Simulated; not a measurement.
# SiS2: lattice vibrations and screening, part 2 of 3

Aim: for SiS2, relax the cell, relax to small forces and stress, compute its response and compute the phonons at Γ and, if it has a gap, its response to an electric field.

DFT PBE+D3(BJ), scalar-relativistic, plane waves, PAW.

## 4. Relaxing to 0.001 eV/Å

Response functions are second derivatives at a minimum, so forces and stress are first brought close to zero on the mesh and occupations that the response runs use.

Contents of input.yaml:

```yaml
crystal:
  lattice:
    - [-2.7221455205, 4.7513720082, 2.7685651027]
    - [2.7221455205, -4.7513720082, 2.7685651027]
    - [2.7221455205, 4.7513720082, -2.7685651027]
  atoms:
    - { symbol: Si, position: [0.75, 0.75, 0.0] }
    - { symbol: Si, position: [0.25, 0.25, 0.0] }
    - { symbol: S, position: [0.1197690651, 0.215980431, 0.3357494961] }
    - { symbol: S, position: [0.8802309349, 0.784019569, 0.6642505039] }
    - { symbol: S, position: [0.6197690651, 0.284019569, 0.903788634] }
    - { symbol: S, position: [0.3802309349, 0.715980431, 0.096211366] }
basis:
  ecutwfc: 240.0
kpoints:
  mp_grid: { grid: [6, 6, 6] }
hamiltonian:
  xc: pbe
  dispersion: d3bj
scf:
  occupations: { method: fixed }
output:
  forces: true
  stress: true
  eigenvalues: true
relax:
  adjacent_minimum: "off"
  f_tol: 0.001
  max_steps: 60
  cell: { stress_tol: 0.01 }
```

On the command line:

```bash
dft run input.yaml --threads 1 --pin off --max-ram 2560MiB --backend cpu --events-out ev --progress --plain --runs-dir out
```

Output:

```text
Warning: basis.ecutwfc = 240 eV is below the records' recommended 420 eV, and the density's cutoff is lower with it unless basis.ecutrho_ratio is high enough to keep the records' density cutoff: compare with a run at a higher cutoff
Warning: RAYON_NUM_THREADS=1 ignored (pool sized by the plan → 1); use --threads N
Engine: dft, x86_64-unknown-linux-gnu
Pseudopotentials: kind: paw
Pseudopotential: Si, paw, valence charge 4, recommended cutoff 420 eV (normal), Si.paw
Pseudopotential: S, paw, valence charge 6, recommended cutoff 420 eV (normal), S.paw
Functional definition: PBE
  parameter kappa = 0.804
  parameter beta = 0.06672455060314922
  exchange = pbe_x(kappa = kappa, mu = beta*pi^2/3)
  correlation = pbe_c(beta = beta)
Crystal: 6 atoms, lattice volume = 143.234 Å³
Basis set: ecut = 240 eV, 1205 PW (Γ), exchange–correlation on 64×64×64 points (8 copies of the dense FFT grid, shifted against one another)
Bands: 22, of which v1, the nominal top of the filled ones, is band 16 counted from 1 (15 counted from 0)
Symmetry: 8 space group operations
Space group: Ibam (ITA 72), of the structure as read, at distance tolerance 5.2e-5 Å
k-points: 46 of 216
Non-local potential: Si, projectors of the file, l = 0: 2, l = 1: 2, l = 2: 2
Non-local potential: S, projectors of the file, l = 0: 2, l = 1: 2, l = 2: 2
PAW form: soft (Blöchl's): semilocal exchange-correlation on the pseudo side does not see the compensation charge
PAW one-centre angular grid: Si, 110 points (default); XC on 64 Gauss nodes
PAW one-centre angular grid: S, 110 points (default); XC on 64 Gauss nodes
Initial density: superposition of atomic densities (neutral atoms: chi_scale 0, normalization atom), corrected by the library's trained network
Initial wavefunctions: pseudopotential atomic-orbital guess
Functional: x = pbe(κ = 0.804, μ = 0.2195149727645171), c = pbe(β = 0.06672455060314922)
SCF iter   1: F=—  HF=-4884.717213 eV  |F-HF|=—  |Δ(HF+E_count)|=         —  Δρ=3.16e-3  dr2=3.32e-3  ethr=1.77e-3  ⟨swp⟩=5.0  Hψ=4626  notcnv=0  defer=167
preconditioner: auto → Resta (q_TF=auto, 2.125 Å⁻¹)  ε∞=4.0  [insulator: Δε(μ)=2.650 eV  Ē_g=10.203 eV  n_scr=22 (ndim 8)  ℏωp=17.6 eV  f_vac=0.004  ε∞_Penn≈4.0]
SCF iter   2: F=—  HF=-4884.716828 eV  |F-HF|=—  |Δ(HF+E_count)|=   3.85e-4  Δρ=1.65e-3  dr2=8.19e-4  ethr=1.04e-5  ⟨swp⟩=2.3  Hψ=2224  notcnv=0  defer=184
SCF iter   3: F=—  HF=-4884.718983 eV  |F-HF|=—  |Δ(HF+E_count)|=   2.16e-3  Δρ=3.32e-4  dr2=2.03e-4  ethr=2.56e-6  ⟨swp⟩=2.0  Hψ=1572  notcnv=0  defer=184
SCF iter   4: F=—  HF=-4884.719019 eV  |F-HF|=—  |Δ(HF+E_count)|=   3.55e-5  Δρ=1.04e-4  dr2=2.14e-5  ethr=6.33e-7  ⟨swp⟩=2.7  Hψ=1517  notcnv=0  defer=144
SCF iter   5: F=—  HF=-4884.718669 eV  |F-HF|=—  |Δ(HF+E_count)|=   3.50e-4  Δρ=2.08e-5  dr2=5.31e-7  ethr=6.69e-8  ⟨swp⟩=2.0  Hψ=1467  notcnv=0  defer=78
SCF iter   6: F=-4884.718670 eV  HF=-4884.718670 eV  |F-HF|=1.59e-8  |Δ(HF+E_count)|=   1.25e-6  Δρ=4.21e-6  dr2=3.25e-8  ethr=3.13e-10  ⟨swp⟩=11.8  Hψ=6112  notcnv=0
SCF 1 converged in 6 iterations: F = -4884.718670 eV  dr2 = 3.25e-8
relax step   1: F+E_penalty+E_count = -4884.71867037 eV  Δ(F+E_penalty+E_count) = +0.000e0 eV  max|allowed force component| = 1.693e-3 eV/Å  Δτ_max = 0.0000 Å  P = -0.005 GPa  Ω = 143.234 Å³  (6 SCF iters, dr2 threshold 1.00e-7 eV, accepted)
Crystal: 6 atoms, lattice volume = 143.197 Å³
Initial density: handed on by an earlier stage of this run
Initial wavefunctions: those handed on with the density
iter 1 solved again at ethr=1.47e-8 eV; its pass at ethr=3.10e-3 eV (dr2=4.71e-6 eV) is discarded
SCF iter   1: F=—  HF=-4884.719630 eV  |F-HF|=—  |Δ(HF+E_count)|=         —  Δρ=7.64e-5  dr2=4.14e-6  ethr=1.47e-8  ⟨swp⟩=2.6  Hψ=4749  notcnv=0  defer=127
preconditioner: auto → Resta (q_TF=auto, 2.125 Å⁻¹)  ε∞=4.0  [insulator: Δε(μ)=2.656 eV  Ē_g=10.206 eV  n_scr=22 (ndim 8)  ℏωp=17.6 eV  f_vac=0.000  ε∞_Penn≈4.0]
SCF iter   2: F=—  HF=-4884.719273 eV  |F-HF|=—  |Δ(HF+E_count)|=   3.57e-4  Δρ=4.11e-5  dr2=1.23e-6  ethr=1.29e-8  ⟨swp⟩=2.0  Hψ=1675  notcnv=0  defer=73
SCF iter   3: F=—  HF=-4884.719274 eV  |F-HF|=—  |Δ(HF+E_count)|=   1.42e-7  Δρ=3.64e-6  dr2=2.04e-8  ethr=3.83e-9  ⟨swp⟩=2.1  Hψ=1684  notcnv=0  defer=73
SCF iter   4: F=—  HF=-4884.719274 eV  |F-HF|=—  |Δ(HF+E_count)|=   1.63e-8  Δρ=1.24e-6  dr2=3.14e-9  ethr=6.37e-11  ⟨swp⟩=2.5  Hψ=1575  notcnv=0  defer=73
SCF iter   5: F=—  HF=-4884.719274 eV  |F-HF|=—  |Δ(HF+E_count)|=   3.72e-9  Δρ=3.83e-7  dr2=3.53e-10  ethr=9.80e-12  ⟨swp⟩=2.0  Hψ=1458  notcnv=0  defer=73
SCF iter   6: F=-4884.719274 eV  HF=-4884.719274 eV  |F-HF|=3.64e-12  |Δ(HF+E_count)|=  2.15e-10  Δρ=1.19e-7  dr2=2.56e-11  ethr=1.03e-12  ⟨swp⟩=8.3  Hψ=5343  notcnv=0
SCF 2 converged in 6 iterations: F = -4884.719274 eV  dr2 = 2.56e-11
relax step   2: F+E_penalty+E_count = -4884.71927354 eV  Δ(F+E_penalty+E_count) = -6.032e-4 eV  max|allowed force component| = 7.142e-4 eV/Å  Δτ_max = 0.0015 Å  P = -0.001 GPa  Ω = 143.197 Å³  energy of the carried Pulay correction = +5.914e-4 eV  (6 SCF iters, dr2 threshold 3.31e-10 eV, accepted)
Initial wavefunctions: pseudopotential atomic-orbital guess (no wavefunctions were taken with the density)
iter 1 solved again at ethr=1.32e-6 eV; its pass at ethr=3.10e-3 eV (dr2=4.23e-4 eV) is discarded
SCF iter   1: F=—  HF=-4884.718830 eV  |F-HF|=—  |Δ(HF+E_count)|=         —  Δρ=1.18e-5  dr2=5.02e-8  ethr=1.32e-6  ⟨swp⟩=3.1  Hψ=6998  notcnv=0  defer=184
eigensolver tolerance schedule: the retry pair's looser diagonalisation over-reported the residual by 8432.40 of it (diagonalisation noise at an unbounded share of the residual, at the tolerance the schedule requests for it); recorded, not acted on — ethr = c·dr2/N_el stays at c = 1.0e-1
preconditioner: auto → Resta (q_TF=auto, 2.125 Å⁻¹)  ε∞=4.0  [insulator: Δε(μ)=2.656 eV  Ē_g=10.208 eV  n_scr=22 (ndim 8)  ℏωp=17.6 eV  f_vac=0.000  ε∞_Penn≈4.0]
SCF iter   2: F=—  HF=-4884.718473 eV  |F-HF|=—  |Δ(HF+E_count)|=   3.57e-4  Δρ=5.87e-6  dr2=1.30e-8  ethr=1.57e-10  ⟨swp⟩=3.5  Hψ=2384  notcnv=0  defer=164
SCF iter   3: F=—  HF=-4884.718473 eV  |F-HF|=—  |Δ(HF+E_count)|=   1.60e-8  Δρ=2.72e-6  dr2=2.01e-9  ethr=4.06e-11  ⟨swp⟩=3.0  Hψ=1786  notcnv=0  defer=164
SCF iter   4: F=—  HF=-4884.718473 eV  |F-HF|=—  |Δ(HF+E_count)|=   5.35e-9  Δρ=2.24e-7  dr2=2.56e-11  ethr=6.29e-12  ⟨swp⟩=2.0  Hψ=1409  notcnv=0  defer=164
SCF iter   5: F=—  HF=-4884.718473 eV  |F-HF|=—  |Δ(HF+E_count)|=  3.55e-11  Δρ=5.99e-8  dr2=4.94e-12  ethr=1.00e-12  ⟨swp⟩=12.4  Hψ=6428  notcnv=0
SCF iter   6: F=-4884.718473 eV  HF=-4884.718473 eV  |F-HF|=9.09e-13  |Δ(HF+E_count)|=  1.82e-12  Δρ=1.91e-8  dr2=4.62e-13  ethr=1.00e-12  ⟨swp⟩=5.0  Hψ=3736  notcnv=0
SCF 3 converged in 6 iterations: F = -4884.718473 eV  dr2 = 4.62e-13
relax step   3: F+E_penalty+E_count = -4884.71847273 eV  Δ(F+E_penalty+E_count) = +8.008e-4 eV  max|allowed force component| = 4.840e-4 eV/Å  Δτ_max = 0.0000 Å  P = -0.002 GPa  Ω = 143.197 Å³  stress off target by 2.80e-2 GPa  SCF on the basis re-selected at this cell (its energy is not comparable with the rows above)  (6 SCF iters)
[... from here on, the SCF cycles and remarks between the steps are left out ...]
relax step   4: F+E_penalty+E_count = -4884.71893276 eV  Δ(F+E_penalty+E_count) = -4.600e-4 eV  max|allowed force component| = 1.842e-3 eV/Å  Δτ_max = 0.0013 Å  P = +0.001 GPa  Ω = 143.168 Å³  energy of the carried Pulay correction = +4.424e-4 eV  (5 SCF iters, dr2 threshold 1.95e-9 eV, accepted)
relax step   5: F+E_penalty+E_count = -4884.71892823 eV  Δ(F+E_penalty+E_count) = +4.531e-6 eV  max|allowed force component| = 3.782e-4 eV/Å  Δτ_max = 0.0004 Å  P = -0.001 GPa  Ω = 143.168 Å³  energy of the carried Pulay correction = +4.328e-4 eV  (5 SCF iters, dr2 threshold 4.96e-10 eV, accepted)
relax step   6: F+E_penalty+E_count = -4884.71857982 eV  Δ(F+E_penalty+E_count) = +3.484e-4 eV  max|allowed force component| = 3.725e-4 eV/Å  Δτ_max = 0.0000 Å  P = -0.002 GPa  Ω = 143.168 Å³  stress off target by 1.92e-2 GPa  SCF on the basis re-selected at this cell (its energy is not comparable with the rows above)  (6 SCF iters)
relax step   7: F+E_penalty+E_count = -4884.71864990 eV  Δ(F+E_penalty+E_count) = -7.008e-5 eV  max|allowed force component| = 2.983e-4 eV/Å  Δτ_max = 0.0007 Å  P = +0.001 GPa  Ω = 143.164 Å³  energy of the carried Pulay correction = +5.432e-5 eV  (5 SCF iters, dr2 threshold 9.23e-10 eV, accepted)
relax step   8: F+E_penalty+E_count = -4884.71831841 eV  Δ(F+E_penalty+E_count) = +3.315e-4 eV  max|allowed force component| = 2.726e-4 eV/Å  Δτ_max = 0.0000 Å  P = +0.002 GPa  Ω = 143.164 Å³  stress off target by 1.66e-2 GPa  SCF on the basis re-selected at this cell (its energy is not comparable with the rows above)  (6 SCF iters)
relax step   9: F+E_penalty+E_count = -4884.71807542 eV  Δ(F+E_penalty+E_count) = +2.430e-4 eV  max|allowed force component| = 6.913e-3 eV/Å  Δτ_max = 0.0005 Å  P = -0.032 GPa  Ω = 143.179 Å³  energy of the carried Pulay correction = -2.454e-4 eV  (5 SCF iters, dr2 threshold 6.86e-10 eV, accepted)
relax step  10: F+E_penalty+E_count = -4884.71823503 eV  Δ(F+E_penalty+E_count) = -1.596e-4 eV  max|allowed force component| = 6.325e-5 eV/Å  Δτ_max = 0.0005 Å  P = -0.000 GPa  Ω = 143.170 Å³  energy of the carried Pulay correction = -9.433e-5 eV  (4 SCF iters, dr2 threshold 2.99e-9 eV, accepted)
relax step  11: F+E_penalty+E_count = -4884.71869004 eV  Δ(F+E_penalty+E_count) = -4.550e-4 eV  max|allowed force component| = 1.046e-4 eV/Å  Δτ_max = 0.0000 Å  P = +0.000 GPa  Ω = 143.170 Å³  stress off target by 1.39e-2 GPa  SCF on the basis re-selected at this cell (its energy is not comparable with the rows above)  (6 SCF iters)
relax step  12: F+E_penalty+E_count = -4884.71861867 eV  Δ(F+E_penalty+E_count) = +7.138e-5 eV  max|allowed force component| = 3.233e-5 eV/Å  Δτ_max = 0.0005 Å  P = +0.000 GPa  Ω = 143.174 Å³  energy of the carried Pulay correction = -8.001e-5 eV  (5 SCF iters, dr2 threshold 4.80e-10 eV, accepted)
relax step  13: F+E_penalty+E_count = -4884.71861022 eV  Δ(F+E_penalty+E_count) = +8.450e-6 eV  max|allowed force component| = 1.998e-4 eV/Å  Δτ_max = 0.0000 Å  P = +0.001 GPa  Ω = 143.174 Å³  stress off target by 1.24e-2 GPa  SCF on the basis re-selected at this cell (its energy is not comparable with the rows above)  (6 SCF iters)
relax step  14: F+E_penalty+E_count = -4884.71850940 eV  Δ(F+E_penalty+E_count) = +1.008e-4 eV  max|allowed force component| = 1.184e-5 eV/Å  Δτ_max = 0.0006 Å  P = +0.000 GPa  Ω = 143.180 Å³  energy of the carried Pulay correction = -1.073e-4 eV  (5 SCF iters, dr2 threshold 3.83e-10 eV, accepted)
relax step  15: F+E_penalty+E_count = -4884.71880051 eV  Δ(F+E_penalty+E_count) = -2.911e-4 eV  max|allowed force component| = 1.763e-4 eV/Å  Δτ_max = 0.0000 Å  P = +0.000 GPa  Ω = 143.180 Å³  stress off target by 1.01e-2 GPa  SCF on the basis re-selected at this cell (its energy is not comparable with the rows above)  (6 SCF iters)
relax step  16: F+E_penalty+E_count = -4884.71861426 eV  Δ(F+E_penalty+E_count) = +1.863e-4 eV  max|allowed force component| = 5.500e-5 eV/Å  Δτ_max = 0.0004 Å  P = +0.000 GPa  Ω = 143.192 Å³  energy of the carried Pulay correction = -1.910e-4 eV  (5 SCF iters, dr2 threshold 2.57e-10 eV, accepted)
iter 1 solved again at ethr=1.31e-6 eV; its pass at ethr=3.10e-3 eV (dr2=4.18e-4 eV) is discarded
SCF iter   1: F=—  HF=-4884.719590 eV  |F-HF|=—  |Δ(HF+E_count)|=         —  Δρ=1.32e-5  dr2=5.01e-8  ethr=1.31e-6  ⟨swp⟩=3.2  Hψ=7076  notcnv=0  defer=184
eigensolver tolerance schedule: the retry pair's looser diagonalisation over-reported the residual by 8342.53 of it (diagonalisation noise at an unbounded share of the residual, at the tolerance the schedule requests for it); recorded, not acted on — ethr = c·dr2/N_el stays at c = 1.0e-1
SCF iter   2: F=—  HF=-4884.719243 eV  |F-HF|=—  |Δ(HF+E_count)|=   3.47e-4  Δρ=6.82e-6  dr2=1.76e-8  ethr=1.57e-10  ⟨swp⟩=3.5  Hψ=2351  notcnv=0  defer=164
SCF iter   3: F=—  HF=-4884.719243 eV  |F-HF|=—  |Δ(HF+E_count)|=   4.49e-8  Δρ=3.08e-6  dr2=2.59e-9  ethr=5.49e-11  ⟨swp⟩=2.4  Hψ=1522  notcnv=0  defer=164
SCF iter   4: F=—  HF=-4884.719243 eV  |F-HF|=—  |Δ(HF+E_count)|=   1.16e-8  Δρ=2.47e-7  dr2=3.03e-11  ethr=8.10e-12  ⟨swp⟩=2.1  Hψ=1425  notcnv=0  defer=164
SCF iter   5: F=—  HF=-4884.719243 eV  |F-HF|=—  |Δ(HF+E_count)|=  6.46e-11  Δρ=7.08e-8  dr2=8.15e-12  ethr=1.00e-12  ⟨swp⟩=1.0  Hψ=938  notcnv=0  defer=164
SCF iter   6: F=-4884.719243 eV  HF=-4884.719243 eV  |F-HF|=0.00e0  |Δ(HF+E_count)|=  1.82e-12  Δρ=2.02e-8  dr2=5.80e-13  ethr=1.00e-12  ⟨swp⟩=11.7  Hψ=6175  notcnv=0
SCF 17 converged in 6 iterations: F = -4884.719243 eV  dr2 = 5.80e-13
relax step  17: F+E_penalty+E_count = -4884.71924345 eV  Δ(F+E_penalty+E_count) = -6.292e-4 eV  max|allowed force component| = 1.818e-4 eV/Å  Δτ_max = 0.0000 Å  P = -0.000 GPa  Ω = 143.192 Å³  stress off target by 7.91e-3 GPa  SCF on the basis re-selected at this cell (its energy is not comparable with the rows above)  (6 SCF iters)
basis re-selected at this cell: Δ(F+E_penalty+E_count) = -6.292e-4 eV, ΔP = -0.000 GPa vs the last step (what re-selecting the basis moved, of the pressure what is left beyond the Pulay correction that the steps carried, after the strain that the cell walked since its last selection, with what the two solves' SCF thresholds leave and, on support functions, any second-order correction that the steps lacked; it is no measure of the basis error at this ecutwfc). This SCF's stress stands 7.91e-3 GPa from its target on what of the cell is left free (relax.cell.stress_tol is 1.00e-2 GPa) and its largest allowed force component is 1.82e-4 eV/Å (relax.f_tol is 1.00e-3 eV/Å): within both
SCF converged after 6 iterations
Free energy (F): -4884.719243 eV
Harris-Foulkes:  -4884.719243 eV  (|F-HF|=0.00e0)
Internal energy: -4884.719243 eV  (E = F + TS)
E sigma→0 (E₀):  -4884.719243 eV
Fermi energy:    3.266500 eV
--- Per-component energies (eV) ---
  E_band       = -72.357727
  E_kinetic    = 512.215266
  E_local      = -794.412466  (includes V_loc(G=0)·N_el)
  E_nonlocal   = 164.996368
  E_hartree    = 257.261555
  E_xc         = -499.871454
  E_vxc        = -444.503886  (∫ρ·V_xc dr)
  E_paw        = -3427.032678  (= ΣΔE_a)
  E_vpaw       = -25.176296  (= ΣTr[D̂ρ^β])
  E_aug_tail   = 0.000175  (compensation charges beyond the density's cutoff)
  E_ewald      = -1096.401727
  E_disp       = -1.474282  (pairwise vdW)
  E_smearing   = -0.000000  (= −TS)
  E_closure    = 0.000000  (closes the sum)
  Σ components = -4884.719243   (vs F -4884.719243, Δ=0.00e0)
--- Forces (eV/Å), atoms counted from 1 ---
  atom   1  Si    -0.00000000    -0.00000000    -0.00000000
  atom   2  Si     0.00000000     0.00000000     0.00000000
  atom   3  S     -0.00004487    -0.00018177     0.00000000
  atom   4  S      0.00004487     0.00018177    -0.00000000
  atom   5  S      0.00004487    -0.00018177    -0.00000000
  atom   6  S     -0.00004487     0.00018177     0.00000000
  max |Σ_I F_I| component: 0.00e0 eV/Å
--- Stress (GPa, compression-positive) ---
       -0.006729      -0.000000      -0.000000
       -0.000000       0.007910       0.000000
       -0.000000       0.000000      -0.001620
  P = ⅓ Tr σ = -0.0001 GPa (-0.001 kbar)
--- Band table (eV; the first three rows and the last of 46) ---
  k-point 0: bands = ["-11.3843", "-9.2372", "-8.7030", "-8.5467", "-4.2923", "-2.7937", "-1.5113", "-0.7507", "-0.5026", "0.3461", "0.3608", "1.1877", "1.6532", "2.5429", "2.5941", "2.6196", "6.6559", "7.0512", "7.2024", "8.7588", "9.2669", "9.5091"]
  k-point 1: bands = ["-11.3441", "-9.2403", "-8.7478", "-8.5908", "-4.2968", "-2.6931", "-1.5478", "-0.6842", "-0.5263", "0.2950", "0.4388", "1.4072", "1.5867", "2.1091", "2.5002", "2.8466", "6.9315", "7.1640", "7.5500", "8.5101", "8.9947", "9.2388"]
  k-point 2: bands = ["-11.2602", "-9.2450", "-8.8685", "-8.6585", "-4.3054", "-2.4783", "-1.5737", "-0.7095", "-0.3887", "0.1783", "0.7422", "1.3053", "1.4261", "1.7860", "2.4040", "3.1298", "7.2388", "7.6579", "8.0485", "8.0769", "8.5717", "9.1939"]
  k-point 45: bands = ["-11.1917", "-9.2882", "-8.9652", "-8.7115", "-4.4606", "-2.2870", "-1.1329", "-0.2755", "-0.1617", "0.8569", "0.9893", "1.1658", "1.1838", "1.3130", "1.8740", "2.9320", "5.9174", "7.0328", "7.3473", "8.2025", "8.3924", "8.9609"]
--- Relaxed structure (10 steps of the walk, 10 accepted, 7 SCFs on fresh bases) ---
  F+E_penalty+E_count = -4884.71924345 eV   max|allowed force component| = 1.818e-4 eV/Å   (the final SCF, on the basis selected at the relaxed cell)
  cell:  # Å, volume = 143.1920 Å³
    - [-2.7079890392755326, 4.77586299578043, 2.767961270107652]
    - [2.7079890392755326, -4.77586299578043, 2.767961270107652]
    - [2.7079890392755326, 4.77586299578043, -2.767961270107652]
  atoms:
    - { symbol: Si, position: [0.7499999999999999, 0.7499999999999999, 9.50779910355682e-22] }
    - { symbol: Si, position: [0.25, 0.25, 9.507799103556997e-22] }
    - { symbol: S, position: [0.11940622693973527, 0.21672726043609433, 0.33613348737582965] }
    - { symbol: S, position: [0.8805937730602645, 0.7832727395639056, 0.6638665126241702] }
    - { symbol: S, position: [0.6194062269397351, 0.28327273956390575, 0.9026789665036408] }
    - { symbol: S, position: [0.3805937730602646, 0.7167272604360941, 0.09732103349635898] }
```

It took 75 s on 1 thread of Intel Xeon Platinum 8259CL at 2.50GHz (Skylake/Cascade Lake), shared host; peak memory 0.43 GiB.

Step by step:

| step | energy from step 1 (eV/cell) | largest force component (eV/Å) | pressure (GPa) | volume (Å³) |
| --- | --- | --- | --- | --- |
| 1 | 0.0000 | 0.0017 | -0.01 | 143.23 |
| 2 | -0.0006 | 0.0007 | 0.00 | 143.20 |
| 3 | 0.0002 | 0.0005 | 0.00 | 143.20 |
| 4 | -0.0003 | 0.0018 | 0.00 | 143.17 |
| 5 | -0.0003 | 0.0004 | 0.00 | 143.17 |
| 6 | 0.0001 | 0.0004 | 0.00 | 143.17 |
| 7 | 0.0000 | 0.0003 | 0.00 | 143.16 |
| 8 | 0.0004 | 0.0003 | 0.00 | 143.16 |
| 9 | 0.0006 | 0.0069 | -0.03 | 143.18 |
| 10 | 0.0004 | 0.0001 | 0.00 | 143.17 |
| 11 | 0.0000 | 0.0001 | 0.00 | 143.17 |
| 12 | 0.0001 | 0.0000 | 0.00 | 143.17 |
| 13 | 0.0001 | 0.0002 | 0.00 | 143.17 |
| 14 | 0.0002 | 0.0000 | 0.00 | 143.18 |
| 15 | -0.0001 | 0.0002 | 0.00 | 143.18 |
| 16 | 0.0001 | 0.0001 | 0.00 | 143.19 |
| 17 | -0.0006 | 0.0002 | 0.00 | 143.19 |

Step 1 is the start. Steps 3, 6, 8, 11, 13, 15, 17 each repeat the geometry before them on a plane-wave basis chosen anew, so the energy can jump there without any move. The cutoff lies under the recommended one, as the log warns, so the cell and pressures carry a basis error.

Lengths and angles in the start's conventional setting:

|  | before | after | change |
| --- | --- | --- | --- |
| a (Å) | 5.444 | 5.416 | -0.5 % |
| b (Å) | 9.503 | 9.552 | +0.5 % |
| c (Å) | 5.537 | 5.536 | 0.0 % |
| volume (Å³/atom) | 23.87 | 23.87 | 0.0 % |
| shortest distance (Å) | 2.143 | 2.143 | 0.0 % |
| space group (0.01 Å) | Ibam | Ibam | same |

The run keeps the 8 symmetry operations of the start, so it could not have lowered the symmetry.

(Continued in part 3 of 3.)
